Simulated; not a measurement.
**Hf2AlN3: a trial structure relaxed**

Aim: relax a trial structure of Hf2AlN3 and see where it ends.

Computed with an electronic-structure code (DFT PBE, scalar-relativistic, plane waves, PAW, unless a step's input says otherwise).

## 1. The system as given

The structure is hexagonal, space group P6_3/mmc (No. 194). Conventional cell: a = 3.368 Å, b = 3.368 Å, c = 17.462 Å, α = 90.00°, β = 90.00°, γ = 120.00°. Hf (site symmetry 3m) is surrounded by 6 N at 2.43 Å. Around Al (site symmetry -6m2) lie 6 N at 2.43 Å. N (site symmetry -3m) has 6 Hf at 2.43 Å as nearest neighbours. N (site symmetry 3m) is surrounded by 3 Al at 2.43 Å and 3 Hf at 2.43 Å.

Structure file:

```
CELL_PARAMETERS angstrom
3.36761 0.00000 0.00000
-1.68381 2.91644 0.00000
0.00000 0.00000 17.46214
ATOMIC_POSITIONS crystal
Hf 0.66667 0.33333 0.58333
Hf 0.66667 0.33333 0.91667
Hf 0.33333 0.66667 0.08333
Hf 0.33333 0.66667 0.41667
Al 0.66667 0.33333 0.25000
Al 0.33333 0.66667 0.75000
N 0.00000 0.00000 0.00000
N 0.00000 0.00000 0.33333
N 0.00000 0.00000 0.66667
N 0.00000 0.00000 0.16667
N 0.00000 0.00000 0.50000
N 0.00000 0.00000 0.83333
```

The start is an ordering of an alloy on its end members' structure types: elements ordered on the sites of the HfN type, Hf/Al on Hf (P6_3/mmc, No. 194).

## 2. The guess as it stands, on a coarse mesh

Input file input.yaml:

```yaml
crystal:
  lattice:
    - [3.36761264, 0.0, 0.0]
    - [-1.68380632, 2.91643809, 0.0]
    - [0.0, 0.0, 17.46213524]
  atoms:
    - { symbol: Hf, position: [0.66666667, 0.33333333, 0.58333333] }
    - { symbol: Hf, position: [0.66666667, 0.33333333, 0.91666667] }
    - { symbol: Hf, position: [0.33333333, 0.66666667, 0.08333333] }
    - { symbol: Hf, position: [0.33333333, 0.66666667, 0.41666667] }
    - { symbol: Al, position: [0.66666667, 0.33333333, 0.25] }
    - { symbol: Al, position: [0.33333333, 0.66666667, 0.75] }
    - { symbol: "N", position: [0.0, 0.0, 0.0] }
    - { symbol: "N", position: [0.0, 0.0, 0.33333333] }
    - { symbol: "N", position: [0.0, 0.0, 0.66666667] }
    - { symbol: "N", position: [0.0, 0.0, 0.16666667] }
    - { symbol: "N", position: [0.0, 0.0, 0.5] }
    - { symbol: "N", position: [0.0, 0.0, 0.83333333] }
basis:
  ecutwfc: 420
kpoints:
  mp_grid: { grid: [6, 6, 1] }
hamiltonian:
  xc: pbe
scf:
  occupations: { method: gaussian, width: 0.1 }
  lower_state_search: "off"
output:
  forces: true
  stress: true
  eigenvalues: true
```

The run is started by

```sh
$ dft run input.yaml --threads 1 --pin off --max-ram 2560MiB --backend cpu --events-out ev --progress --plain --runs-dir out
```

Log (excerpt; [...] marks lines left out):

```text
[...]
SCF converged after 9 iterations
Free energy (F): -66273.514205 eV
[...]
E sigma→0 (E₀):  -66273.494021 eV
Entropy (-TS):   -0.040368 eV (-3.364 meV/atom)
Fermi energy:    14.711867 eV
[...]
--- Forces (eV/Å), atoms counted from 1 ---
  atom   1  Hf    -0.00000000     0.00000000    -0.65055155
  atom   2  Hf     0.00000000     0.00000000     0.65055155
  atom   3  Hf     0.00000000     0.00000000    -0.65055155
  atom   4  Hf     0.00000000     0.00000000     0.65055155
  atom   5  Al     0.00000000     0.00000000     0.00000000
  atom   6  Al    -0.00000000     0.00000000     0.00000000
  atom   7  N     -0.00000000     0.00000000    -0.00000000
  atom   8  N      0.00000000    -0.00000000    -0.13837462
[...]
--- Stress (GPa, compression-positive) ---
      -35.291942      -0.000000       0.000000
        0.000000     -35.291942       0.000000
        0.000000       0.000000     -31.577319
  P = ⅓ Tr σ = -34.0537 GPa (-340.537 kbar)
--- Band table (eV; the first three rows and the last of 7) ---
[...]
```

Run time: 6.8 s. Hardware: 1 thread of Intel Xeon Platinum 8259CL at 2.50GHz (Skylake/Cascade Lake), shared host; peak memory 0.51 GiB.

From the probe: pressure -34.1 GPa, largest force 0.65 eV/Å, gap on this mesh none (metal). A guess like this is first relaxed loosely on the coarse mesh.

(Continued in part 2 of 4.)
